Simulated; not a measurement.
# A two-dimensional sheet of C: a line through a two-coordinate scan, part 2 of 2

One line of a two-coordinate grid on a two-dimensional sheet of C (2 atoms in the cell): lattice constant a of the sheet (both vectors scaled alike) is varied, at buckling: height of C1 above C2 = 0.000 Å.

DFT PBE+D3(BJ), scalar-relativistic, plane waves, PAW.

## 8. The run at (2.518 Å, 0.000 Å)

File input.yaml:

```yaml
crystal:
  lattice:
    - [2.518, 0.0, 0.0]
    - [-1.259, 2.1806519667, 0.0]
    - [0.0, 0.0, 26.0024170307]
  atoms:
    - { symbol: C, position: [0.6666666667, 0.3333333333, 0.5] }
    - { symbol: C, position: [0.3333333333, 0.6666666667, 0.5] }
  periodic: [true, true, false]
basis:
  ecutwfc: 420
kpoints:
  mp_grid: { grid: [21, 21, 1] }
hamiltonian:
  xc: pbe
  pseudopotentials: { kind: paw, paw: { folder: soft_1 } }
  dispersion: d3bj
scf:
  occupations: { method: gaussian, width: 0.1 }
output:
  forces: true
  stress: true
  eigenvalues: true
```

On the command line:

```
$ dft run input.yaml --threads 1 --pin off --max-ram 3072MiB --backend cpu --events-out ev --progress --plain --runs-dir out
```

The program printed, shortened:

```text
[...]
SCF converged after 6 iterations
Free energy (F): -502.002091 eV
[...]
E sigma→0 (E₀):  -502.001835 eV
Entropy (-TS):   -0.000512 eV (-0.256 meV/atom)
Fermi energy:    -4.419244 eV
[...]
--- Forces (eV/Å), atoms counted from 1 ---
  atom   1  C     -0.00000000     0.00000000     0.00000000
  atom   2  C     -0.00000000    -0.00000000     0.00000000
[...]
--- 2D stress c σ (N/m, compression-positive) ---
       -8.153061      -0.000000       0.000000
        0.000000      -8.153061       0.000000
        0.000000       0.000000       0.000000
  P = ½ c Tr σ = -8.1531 N/m
--- Band table (eV; the first three rows and the last of 48) ---
  k-point 0: bands = ["-23.4487", "-11.6288", "-7.4826", "-7.4826", "-0.9704 (-0.9705°)", "-0.2123 (-0.2206°)", "0.3902", "0.5860"]
[...]
  ° read free of the cell's end (the report's vacuum.weakly_bound_levels)
```

Run time: 5.1 s. Hardware: 1 thread of Arm Neoverse V1, shared host; peak memory 0.35 GiB.

This gives work function 4.42 eV.

## 9. The run at (2.566 Å, 0.000 Å)

input.yaml: that of step 8 with these lines changed.

```diff
@@ -2,4 +2,4 @@
   lattice:
-    - [2.518, 0.0, 0.0]
-    - [-1.259, 2.1806519667, 0.0]
+    - [2.566, 0.0, 0.0]
+    - [-1.283, 2.2222211861, 0.0]
     - [0.0, 0.0, 26.0024170307]
```

On the command line:

```
$ dft run input.yaml --threads 1 --pin off --max-ram 3072MiB --backend cpu --events-out ev --progress --plain --runs-dir out
```

The program printed, shortened:

```text
Warning: RAYON_NUM_THREADS=1 ignored (pool sized by the plan → 1); use --threads N
[...]
[... 3 set-up lines as earlier in the session ...]
[...]
Crystal: 2 atoms, lattice volume = 148.271 Å³
Basis set: ecut = 420 eV, 2961 PW (Γ), exchange–correlation on 36×36×360 points (8 copies of the dense FFT grid, shifted against one another)
Bands: 8, of which v1, the nominal top of the filled ones, is band 4 counted from 1 (3 counted from 0)
[... 1 set-up line as earlier in the session ...]
Space group: P6/mmm (ITA 191), of the structure as read, at distance tolerance 5.3e-5 Å
k-points: 48 of 441
[...]
SCF iter   1: F=—  HF=-502.638175 eV  |F-HF|=—  |Δ(HF+E_count)|=         —  Δρ=3.77e-2  dr2=1.88e0  ethr=3.10e-3  ⟨swp⟩=8.6  Hψ=4042  notcnv=0
[...]
SCF iter   6: F=-501.853379 eV  HF=-501.853379 eV  |F-HF|=6.11e-9  |Δ(HF+E_count)|=   2.76e-7  Δρ=1.52e-6  dr2=2.25e-9  ethr=1.25e-9  ⟨swp⟩=13.5  Hψ=3817  notcnv=0
[...]
SCF converged after 6 iterations
Free energy (F): -501.853379 eV
[...]
E sigma→0 (E₀):  -501.853123 eV
Entropy (-TS):   -0.000512 eV (-0.256 meV/atom)
Fermi energy:    -4.568878 eV
[...]
--- Forces (eV/Å), atoms counted from 1 ---
  atom   1  C     -0.00000000     0.00000000     0.00000000
  atom   2  C     -0.00000000     0.00000000     0.00000000
[...]
--- 2D stress c σ (N/m, compression-positive) ---
      -14.164701      -0.000000       0.000000
       -0.000000     -14.164701       0.000000
        0.000000       0.000000       0.000000
  P = ½ c Tr σ = -14.1647 N/m
--- Band table (eV; the first three rows and the last of 48) ---
  k-point 0: bands = ["-23.1578", "-11.4196", "-7.6400", "-7.6400", "-0.9587 (-0.9588°)", "-0.2125 (-0.2208°)", "0.3911", "0.5867"]
[...]
  ° read free of the cell's end (the report's vacuum.weakly_bound_levels)
```

Run time: 4.8 s. Hardware: 1 thread of Arm Neoverse V1, shared host; peak memory 0.36 GiB.

Read from this run: work function 4.57 eV.

## 10. The run at (2.614 Å, 0.000 Å)

input.yaml: that of step 9 with these lines changed.

```diff
@@ -2,4 +2,4 @@
   lattice:
-    - [2.566, 0.0, 0.0]
-    - [-1.283, 2.2222211861, 0.0]
+    - [2.614, 0.0, 0.0]
+    - [-1.307, 2.2637904055, 0.0]
     - [0.0, 0.0, 26.0024170307]
```

On the command line:

```
$ dft run input.yaml --threads 1 --pin off --max-ram 3072MiB --backend cpu --events-out ev --progress --plain --runs-dir out
```

The program printed, shortened:

```text
[...]
SCF converged after 6 iterations
Free energy (F): -501.629166 eV
[...]
E sigma→0 (E₀):  -501.628910 eV
Entropy (-TS):   -0.000512 eV (-0.256 meV/atom)
Fermi energy:    -4.707984 eV
[...]
--- Forces (eV/Å), atoms counted from 1 ---
  atom   1  C      0.00000000     0.00000000    -0.00000000
  atom   2  C      0.00000000    -0.00000000     0.00000000
[...]
--- 2D stress c σ (N/m, compression-positive) ---
      -19.012814      -0.000000      -0.000000
       -0.000000     -19.012814       0.000000
        0.000000       0.000000       0.000000
  P = ½ c Tr σ = -19.0128 N/m
--- Band table (eV; the first three rows and the last of 48) ---
  k-point 0: bands = ["-22.8733", "-11.2200", "-7.7783", "-7.7783", "-0.9468 (-0.9469°)", "-0.2126 (-0.2209°)", "0.3923", "0.5874"]
[...]
  ° read free of the cell's end (the report's vacuum.weakly_bound_levels)
```

Wall time 4.8 s (1 thread of Arm Neoverse V1, shared host); peak memory 0.36 GiB.

Read from this run: work function 4.71 eV.

## 11. Results

The summary covers parts 1 to 2.

```
lattice constant a of the sheet (both vectors scaled alike) (Å)  step  energy (meV/atom)  slope (meV/atom per Å)  work function of the top face (eV)
                                                          2.281     3                478                   −5578                                3.50
                                                          2.328     4                255                   −3940                                3.71
                                                          2.376     –                103                   −2417                                3.91
                                                          2.423     5                 22                   −1067                                4.09
                                                          2.471     7                  0                     122                                4.26
                                                          2.518     8                 30                    1110                                4.42
                                                          2.566     9                104                    1965                                4.57
                                                          2.614    10                216                    2686                                4.71
```

Energies count from the lowest point of the line. Rows without a step come from runs not printed here or follow by symmetry. Slopes come from the forces (and the stress, where the cell changes), not from differences of energies.

| run | outcome |
| --- | --- |
| step 6, run with same input (against step 5) | 0.0 meV/atom |

**Reading.** The lowest point of the line is at 2.471 Å. Energies and slopes round the minimum, fitted together, put the minimum at 2.4657 Å, with a curvature of about 23000 meV/atom per Å². The highest point computed, at 2.281 Å, lies 478 meV/atom above the lowest. This is one cut through a surface in two coordinates; it holds the lowest point sampled, which need not be a minimum.
